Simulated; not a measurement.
**FeI2 (P-3m1): bands and what follows from them**

Aim: the bands of FeI2 (P-3m1) near the Fermi level, with what follows from them: effective masses.

The COD entry's cell or inner coordinates are ideal or old and differ from later refinements, so a difference from it is no clean test against experiment.

Method: DFT PBE+U (U_eff = 3 eV on Fe 3d), scalar-relativistic, plane waves, PAW.

1 further run of the same task is left out (it didn't finish). Runs told in other sessions of the task aren't counted.

### Step 1. The starting structure

It takes space group C2/m (No. 12, monoclinic). Conventional cell: a = 6.915 Å, b = 4.113 Å, c = 6.710 Å, α = 90.00°, β = 90.44°, γ = 90.00°. Fe (site symmetry 2/m) is surrounded by 6 I at 2.81 to 2.87 Å. I (site symmetry m) has 3 Fe at 2.81 to 2.87 Å in its first shell of neighbours.

The space group C2/m holds at a tolerance of 0.01 Å; at 0.001 Å the coordinates give P-1. Cell or atoms stand a little off a more symmetric structure (P-3m1 at a tolerance of 0.3 Å), so results at this geometry aren't those of that ideal crystal.

As a file:

```cif
data_structure
_symmetry_space_group_name_H-M 'C2/m'
_symmetry_Int_Tables_number 12
_cell_length_a 6.9153
_cell_length_b 4.1127
_cell_length_c 6.7097
_cell_angle_alpha 90.000
_cell_angle_beta 90.437
_cell_angle_gamma 90.000
_cell_volume 190.82
loop_
_atom_site_label
_atom_site_type_symbol
_atom_site_symmetry_multiplicity
_atom_site_Wyckoff_symbol
_atom_site_fract_x
_atom_site_fract_y
_atom_site_fract_z
_atom_site_occupancy
Fe1 Fe 2 a 0.00000 0.00000 0.00000 1
I1 I 4 i 0.33310 0.00000 0.24195 1
```

Origin of the cell: volume kept, shape and atoms relaxed. An earlier run on this cell at PBE+U (U_eff = 3 eV on Fe 3d) gave 1.58 GPa at 31.804 Å³/atom (6×6×4 mesh), mesh gap 1.46 eV, spin moments in the atoms' spheres Fe 3.56; I 0.10 μB.

### Step 2. Bands on a fine mesh

input.yaml reads:

```yaml
crystal:
  lattice:
    - [4.0198827928, 0.0504726062, -0.0114010175]
    - [-1.9662308372, 3.5127645013, 0.0150258264]
    - [-0.0190487351, 0.0179910095, 6.7096487676]
  atoms:
    - { symbol: Fe, position: [0.0, 0.0, 0.0], spin: 3.92 }
    - { symbol: I, position: [0.333839157, 0.667639001, 0.2419509653] }
    - { symbol: I, position: [0.666160843, 0.332360999, 0.7580490347] }
basis:
  ecutwfc: 420
  ecutrho_ratio: 4
kpoints:
  mp_grid: { grid: [6, 6, 4] }
hamiltonian:
  xc: pbe
  hubbard: { sites: [{ species: Fe, l: d, u_eff: 3.0 }] }
scf:
  occupations: { method: gaussian, width: 0.05 }
  lower_state_search: "off"
output:
  forces: true
  stress: true
  eigenvalues: true
  populations: true
  hubbard: { sites: [{ species: Fe, l: d }] }
  eigenstates:
    nscf_kmesh: { grid: [18, 18, 10] }
    de_dk: true
    e_range: [-2.5, 3.955301542677]
  write_density: true
  write_potential: true
  elf: true
  volumetric_format: npy
magnetization:
  spin_polarized: true
checkpoint:
  read: start.run
  write: ck
  compress: false
  write_wavefunctions: false
  write_every: 100000
```

The run starts from a saved state of the same cell, the folder start.run.

The run is started by

```
> dft run input.yaml --threads 4 --pin off --max-ram 9216MiB --backend cpu --events-out ev --progress --plain --runs-dir out
```

What it wrote:

```text
Warning: checkpoint.read: spin seed differs: saved 5b4d444716b2…, current c76603ff64ec…; the loaded state replaces the seed-built initial guess (but the starting_ns of a DFT+U solve that opens without the state's occupation matrices), so the run may converge into the producing seed's basin, or, where the symmetry group that follows from this deck's starting moments and starting_ns does not hold the saved magnetisation, lose that magnetisation at its first build. Where atoms have moved since the state was saved, this difference can also decide whether moments are moved with them. A self-consistent run of this deck without the state starts from its starting moments and, under a DFT+U term, its starting_ns
Warning: RAYON_NUM_THREADS=4 ignored (pool sized by the plan → 4); use --threads N
Fe: projections on atomic orbitals take those of the free atom [Ne] 3s2 3p6 3d6 4s2, of charge +0.00 (hamiltonian.pseudopotentials.projection_atoms); the dataset's partial waves leave at most 1.1e-6 of an orbital's norm unspanned inside its sphere
I: projections on atomic orbitals take those of the free atom [Kr] 4d10 5s2 5p5, of charge +0.00 (hamiltonian.pseudopotentials.projection_atoms); the dataset's partial waves leave at most 9.4e-6 of an orbital's norm unspanned inside its sphere
Engine: dft, aarch64-unknown-linux-gnu
Pseudopotentials: kind: paw
Pseudopotential: Fe, paw, valence charge 16, recommended cutoff 420 eV (normal), Fe.paw
Pseudopotential: I, paw, valence charge 17, recommended cutoff 420 eV (normal), I.paw
Functional definition: PBE
  parameter kappa = 0.804
  parameter beta = 0.06672455060314922
  exchange = pbe_x(kappa = kappa, mu = beta*pi^2/3)
  correlation = pbe_c(beta = beta)
Crystal: 3 atoms, lattice volume = 95.411 Å³
Basis set: ecut = 420 eV, 1861 PW (Γ), exchange–correlation on 54×54×90 points (8 copies of the dense FFT grid, shifted against one another)
Bands: 33, of which v1, the nominal top of the filled ones, is band 25 counted from 1 (24 counted from 0)
Symmetry: 2 space group operations
k-points: 76 of 144
Non-local potential: Fe, projectors of the file, l = 0: 3, l = 1: 2, l = 2: 3, l = 3: 1
Non-local potential: I, projectors of the file, l = 0: 2, l = 1: 2, l = 2: 2, l = 3: 2
PAW form: soft (Blöchl's): semilocal exchange-correlation on the pseudo side does not see the compensation charge
PAW one-centre angular grid: Fe, 590 points (default); XC on 64 Gauss nodes
PAW one-centre angular grid: I, 590 points (default); XC on 64 Gauss nodes
Initial density: read from a saved state, or passed on in memory by an earlier SCF of this step, an earlier step, the calling program or the single point that the run made first
Stability of the state it starts from, as read at its close in the collinear treatment: not read negative (Ritz values of 1 − χ₀K, real part plus size of imaginary part, from 0.76 to 1.1, by its mixing steps under the symmetry group of the SCF that read it); nothing settles its magnetic order
Starting moments: Σ|m| = 3.92 μB on 1 of 3 sites; this step starts from the density that it was given
Initial wavefunctions: pseudopotential atomic-orbital guess
Functional: x = pbe(κ = 0.804, μ = 0.2195149727645171), c = pbe(β = 0.06672455060314922)
iter 1 solved again at ethr=5.66e-7 eV; its pass at ethr=3.10e-3 eV (dr2=2.83e-4 eV) is discarded
SCF iter   1: F=—  HF=-19505.821992 eV  |F-HF|=—  |Δ(HF+E_count)|=         —  Δρ=4.89e-7 (↑3.12e-7 ↓4.89e-7)  dr2=5.01e-10  dr2_m=6.59e-11  M=4.000 μB ∫|m|=4.010 μB  β_m=0.30  ethr=5.66e-7  ⟨swp⟩=3.2  Hψ=36706  notcnv=0
eigensolver tolerance schedule: the retry pair's looser diagonalisation over-reported the residual by 564748.45 of it (diagonalisation noise at an unbounded share of the residual, at the tolerance the schedule requests for it); recorded, not acted on — ethr = c·dr2/N_el stays at c = 1.0e-1
preconditioner: auto → Resta (q_TF=auto, 2.450 Å⁻¹)  ε∞=4.2  [insulator: Δε(μ)=1.455 eV  Ē_g=9.945 eV  σ=0.050 eV  W_gap=1.00  n_scr=22 (ndim 8)  ℏωp=17.8 eV  f_vac=0.101  D(μ)=0.00/eV (n_scr^D=0)  ε∞_Penn≈4.2]
spin=Collinear: Resta preconditioning applied to the charge; magnetization (m = ρ↑ − ρ↓) channel mixes plain (no charge-response kernel on spin).
SCF iter   2: F=—  HF=-19505.821993 eV  |F-HF|=—  |Δ(HF+E_count)|=   8.59e-7  Δρ=2.02e-7 (↑1.40e-7 ↓2.02e-7)  dr2=3.91e-11  dr2_m=1.09e-11  M=4.000 μB ∫|m|=4.010 μB  β_m=0.30  ethr=1.00e-12  ⟨swp⟩=4.2  Hψ=13680  notcnv=0
SCF iter   3: F=—  HF=-19505.821993 eV  |F-HF|=—  |Δ(HF+E_count)|=  4.00e-11  Δρ=1.81e-7 (↑1.01e-7 ↓1.81e-7)  dr2=2.61e-11  dr2_m=8.22e-12  M=4.000 μB ∫|m|=4.010 μB  β_m=0.65  ethr=1.00e-12  ⟨swp⟩=7.7  Hψ=24081  notcnv=0
SCF iter   4: F=—  HF=-19505.821993 eV  |F-HF|=—  |Δ(HF+E_count)|=  8.37e-11  Δρ=1.25e-7 (↑3.34e-8 ↓1.25e-7)  dr2=2.12e-11  dr2_m=2.74e-12  M=4.000 μB ∫|m|=4.010 μB  β_m=0.66  ethr=1.00e-12  ⟨swp⟩=1.8  Hψ=5211  notcnv=0
SCF iter   5: F=—  HF=-19505.821993 eV  |F-HF|=—  |Δ(HF+E_count)|=  7.28e-12  Δρ=1.28e-7 (↑1.28e-7 ↓9.60e-8)  dr2=1.74e-11  dr2_m=4.14e-12  M=4.000 μB ∫|m|=4.010 μB  β_m=0.77  ethr=1.00e-12  ⟨swp⟩=1.0  Hψ=5016  notcnv=0
SCF iter   6: F=-19505.821993 eV  HF=-19505.821993 eV  |F-HF|=1.09e-11  |Δ(HF+E_count)|=  7.28e-12  Δρ=7.54e-8 (↑6.43e-8 ↓7.54e-8)  dr2=7.78e-12  dr2_m=1.92e-12  M=4.000 μB ∫|m|=4.010 μB  ethr=1.00e-12  ⟨swp⟩=4.0  Hψ=19603  notcnv=0
SCF 1 converged in 6 iterations: F = -19505.821993 eV  dr2 = 7.78e-12
NSCF: frozen V_eff on 1624 k-points
SCF converged after 6 iterations
Magnetization: 4.0000 μB (27.0000 up, 23.0000 down)
Absolute magnetization: 4.0106 μB (∫|ρ↑−ρ↓|, with the PAW one-centre terms)
Spin contamination: 0.0094 ħ² per cell (⟨S²⟩ above its minimum at these occupations)
Per-site moments (μB) at R_I (Å): [(3.5597663263038686, 1.1582792785756186), (0.10441892673399245, 1.1582792785756186), (0.10441892673399289, 1.1582792785756189)]
Free energy (F): -19505.821993 eV
Harris-Foulkes:  -19505.821993 eV  (|F-HF|=1.09e-11)
Internal energy: -19505.821993 eV  (E = F + TS)
E sigma→0 (E₀):  -19505.821993 eV
Fermi energy:    7.768128 eV
--- Per-component energies (eV) ---
  E_band       = -1128.348759
  E_kinetic    = 717.187495
  E_local      = -7477.053333  (includes V_loc(G=0)·N_el)
  E_nonlocal   = 50.038648
  E_hartree    = 3566.947973
  E_xc         = -369.505996
  E_vxc        = -402.895515  (∫ρ·V_xc dr)
  E_hubbard    = 0.558776  (on-site DFT+U / exact-exchange correction)
  E_vhub       = -8.464129  (the Hubbard potential's part of the band-sum identity)
  E_paw        = -11005.004372  (= ΣΔE_a)
  E_vpaw       = -1141.058762  (= ΣTr[D̂ρ^β])
  E_aug_tail   = 0.000864  (compensation charges beyond the density's cutoff)
  E_ewald      = -4988.992050
  E_smearing   = -0.000000  (= −TS)
  E_closure    = 0.000000  (closes the sum)
  Σ components = -19505.821993   (vs F -19505.821993, Δ=0.00e0)
--- Forces (eV/Å), atoms counted from 1 ---
  atom   1  Fe     0.00000000     0.00000000     0.00000000
  atom   2  I     -0.00458804    -0.01145076    -0.00617818
  atom   3  I      0.00458804     0.01145076     0.00617818
  max |Σ_I F_I| component: 0.00e0 eV/Å
--- Stress (GPa, compression-positive) ---
        1.616864       0.001772      -0.024498
        0.001770       1.544159      -0.061895
       -0.024498      -0.061897       1.589337
  P = ⅓ Tr σ = 1.5835 GPa (15.835 kbar)
--- Band table (eV; the first three rows and the last of 152) ---
  k-point 0 ↑: bands = ["-82.2259", "-49.2552", "-47.8270", "-47.7113", "-37.3345", "-37.3341", "-37.3310", "-37.3306", "-37.3170", "-37.3162", "-37.3039", "-37.3030", "-37.3003", "-37.2996", "-5.9328", "-5.0581", "1.6425", "1.7836", "2.0892", "2.3054", "3.0176", "3.7405", "6.4116", "6.4615", "6.5953", "6.8491", "6.8955", "10.3410", "11.3878", "13.2565", "13.6413", "15.0789", "15.8804"]
  k-point 1 ↑: bands = ["-82.2259", "-49.2552", "-47.8270", "-47.7113", "-37.3345", "-37.3341", "-37.3311", "-37.3306", "-37.3169", "-37.3162", "-37.3038", "-37.3031", "-37.3002", "-37.2997", "-5.8583", "-5.1665", "1.7475", "1.7848", "2.0901", "2.3063", "3.2240", "3.7908", "5.7786", "6.3950", "6.4178", "6.9258", "6.9761", "10.9636", "11.4655", "13.1574", "13.5206", "15.0231", "15.5142"]
  k-point 2 ↑: bands = ["-82.2260", "-49.2552", "-47.8270", "-47.7113", "-37.3343", "-37.3343", "-37.3311", "-37.3306", "-37.3169", "-37.3163", "-37.3036", "-37.3032", "-37.3002", "-37.2997", "-5.7521", "-5.3056", "1.7859", "1.8383", "2.0910", "2.3071", "3.4743", "4.0854", "4.8636", "6.3438", "6.3593", "6.9876", "7.0408", "11.5243", "11.5366", "13.0670", "13.4113", "15.0550", "15.2013"]
  k-point 75 ↓: bands = ["-78.1935", "-44.6842", "-44.1695", "-44.1194", "-37.3114", "-37.3109", "-37.3058", "-37.3055", "-37.2937", "-37.2928", "-37.2827", "-37.2826", "-37.2787", "-37.2777", "-4.8333", "-4.7505", "2.5105", "3.1234", "4.9406", "5.2501", "5.3726", "5.4517", "5.8079", "9.0604", "9.1706", "9.2708", "9.9643", "10.6164", "11.9145", "12.8839", "13.7106", "14.9202", "16.7918"]
Occupation matrices written to <dir>
--- Löwdin populations: 3 sites ---
  site symbol       q [e]    m [muB]
     0     Fe     15.0564     3.6049
     1      I     17.3662     0.1910
     2      I     17.3662     0.1910
  spilling = 0.004222 (of n_electrons = 50.000000)
--- Occupation matrices: 1 shell (run DFT+U table (all-electron-ortho-atomic); ε = 1.63e-4) ---
  Fe0 d_3D: site group Ci (-1)
  Fe0 d_3D up     Tr n = 4.9875  λ = 0.996 0.997 0.997 0.999 0.999  [xy 0.61 (T2g 0.94) Ag(1.00) | x2-y2 0.47 (Eg 0.92) Ag(1.00) | xz 0.60 (Eg 0.93) Ag(1.00) | 2× z2 0.44 (T2g 0.95) Ag(1.00)]
  Fe0 d_3D dn     Tr n = 1.4003  λ = 0.028 0.029 0.125 0.234 0.984  [x2-y2 0.51 (T2g 0.99) Ag(1.00) | z2 0.83 (T2g 1.00) Ag(1.00) | yz 0.57 (Eg 0.99) Ag(1.00) | xz 0.53 (Eg 1.00) Ag(1.00) | xy 0.45 (T2g 1.00) Ag(1.00)]
  Tr n, λ and their labels are of the run-group-symmetrised matrices; stabiliser: 2 of 4 elements of G0×{1,Θ} (closed), max defect 9.9e-16 at τ = 3.5e-5
--- Fermi surface from the table of eigenstates not read: on its mesh, or on one of the eight of every second point, the electrons fill whole bands (an insulator's do; a metal wants a denser output.eigenstates.nscf_kmesh) ---
```

Run time: 99 s. Hardware: 4 threads of Arm Neoverse V2, shared host; peak memory 5.4 GiB.

In short: volume 31.804 Å³/atom, pressure 1.58 GPa, mesh gap 1.46 eV, spin moments in the atoms' spheres Fe 3.56; I 0.10 μB.

The maps below are laid out on this run's own conventional cell (a, b, c = 6.915, 4.113, 6.710 Å).

Density in a lattice plane of the grid's cell (edges 6.92 and 6.71 Å, at 0.000 of the third edge), which holds Fe and I.

Values in e/Å³, 12 rows by 12 columns:
```
 5.65  1.22  0.13  0.05  0.04  0.05  0.14  0.38  0.58  0.42  0.27  1.05
 0.19  0.16  0.09  0.04  0.03  0.06  0.32  1.41  7.17  1.50  0.42  0.18
 0.05  0.06  0.06  0.04  0.02  0.07  0.42  4.19 18.37  4.25  0.46  0.10
 0.02  0.03  0.03  0.03  0.02  0.05  0.26  1.08  4.09  1.07  0.27  0.05
 0.01  0.01  0.02  0.02  0.02  0.03  0.09  0.28  0.42  0.27  0.09  0.02
 0.01  0.01  0.02  0.05  0.08  0.05  0.04  0.05  0.08  0.05  0.02  0.01
 0.01  0.02  0.09  0.27  0.42  0.28  0.09  0.03  0.02  0.02  0.02  0.01
 0.02  0.05  0.27  1.07  4.09  1.08  0.26  0.05  0.02  0.03  0.03  0.03
 0.05  0.10  0.46  4.25 18.37  4.19  0.42  0.07  0.02  0.04  0.06  0.06
 0.19  0.18  0.42  1.50  7.17  1.41  0.32  0.06  0.03  0.04  0.09  0.16
 5.65  1.05  0.27  0.42  0.58  0.38  0.14  0.05  0.04  0.05  0.13  1.22
35.84  4.83  0.20  0.11  0.11  0.10  0.08  0.10  0.11  0.11  0.20  4.83
```
Columns run along the first of these edges and rows up along the second, over one cell in 12 and 12 even steps from the bottom left corner. Atoms in the plane (fractional): Fe at (0.00, 0.00), I at (0.33, 0.24), I at (0.67, 0.76).

ELF in the same plane.

Ten even steps from '0' (0.00) to '9' (0.89):
```
875211100001246777652147
443211000002577666775223
111210000015776545678411
111110000026765222578631
000000000026764262468731
000000000026876323678730
000000000015887767788620
000000000002688888887410
000000000000157888864100
000001345420002454310000
000146888875100000000000
001478888888620000000000
002688776778851000000000
003787632367862000000000
013786426246762000000000
113687522256762000001111
111487654567751000001211
432257766677520000011234
874125677764210000111257
985212334321112343321258
```
Columns run along the first of these edges and rows up along the second, over one cell in 24 and 20 even steps from the bottom left corner. Atoms in the plane (fractional): Fe at (0.00, 0.00), I at (0.33, 0.24), I at (0.67, 0.76).

Both are smooth fields of the valence electrons: close to the nuclei they are not physical.

Spin density (up less down) in a lattice plane of the grid's cell (edges 6.92 and 6.71 Å, at 0.000 of the third edge), which holds Fe and I.

Ten even steps from '0' (0.00 e/Å³) to '9' (8.84 e/Å³):
```
410000000000000000000003
000000000000000000000000
000000000000000000000000
000000000000000000000000
000000000000000000000000
000000000000000000000000
000000000000000000000000
000000000000000000000000
000000000000000000000000
000000000000000000000000
000000000000000000000000
000000000000000000000000
000000000000000000000000
000000000000000000000000
000000000000000000000000
000000000000000000000000
000000000000000000000000
000000000000000000000000
430000000000000000000001
951000000000000000000015
```
Columns run along the first of these edges and rows up along the second, over one cell in 24 and 20 even steps from the bottom left corner. Atoms in the plane (fractional): Fe at (0.00, 0.00), I at (0.33, 0.24), I at (0.67, 0.76).

Outside the cores ELF peaks at 0.81 beside I, off the lines to its neighbours, 1.3 Å from I; 0.75 on the I–Fe line, 1.2 Å from I.

[end of part 1 of 2]
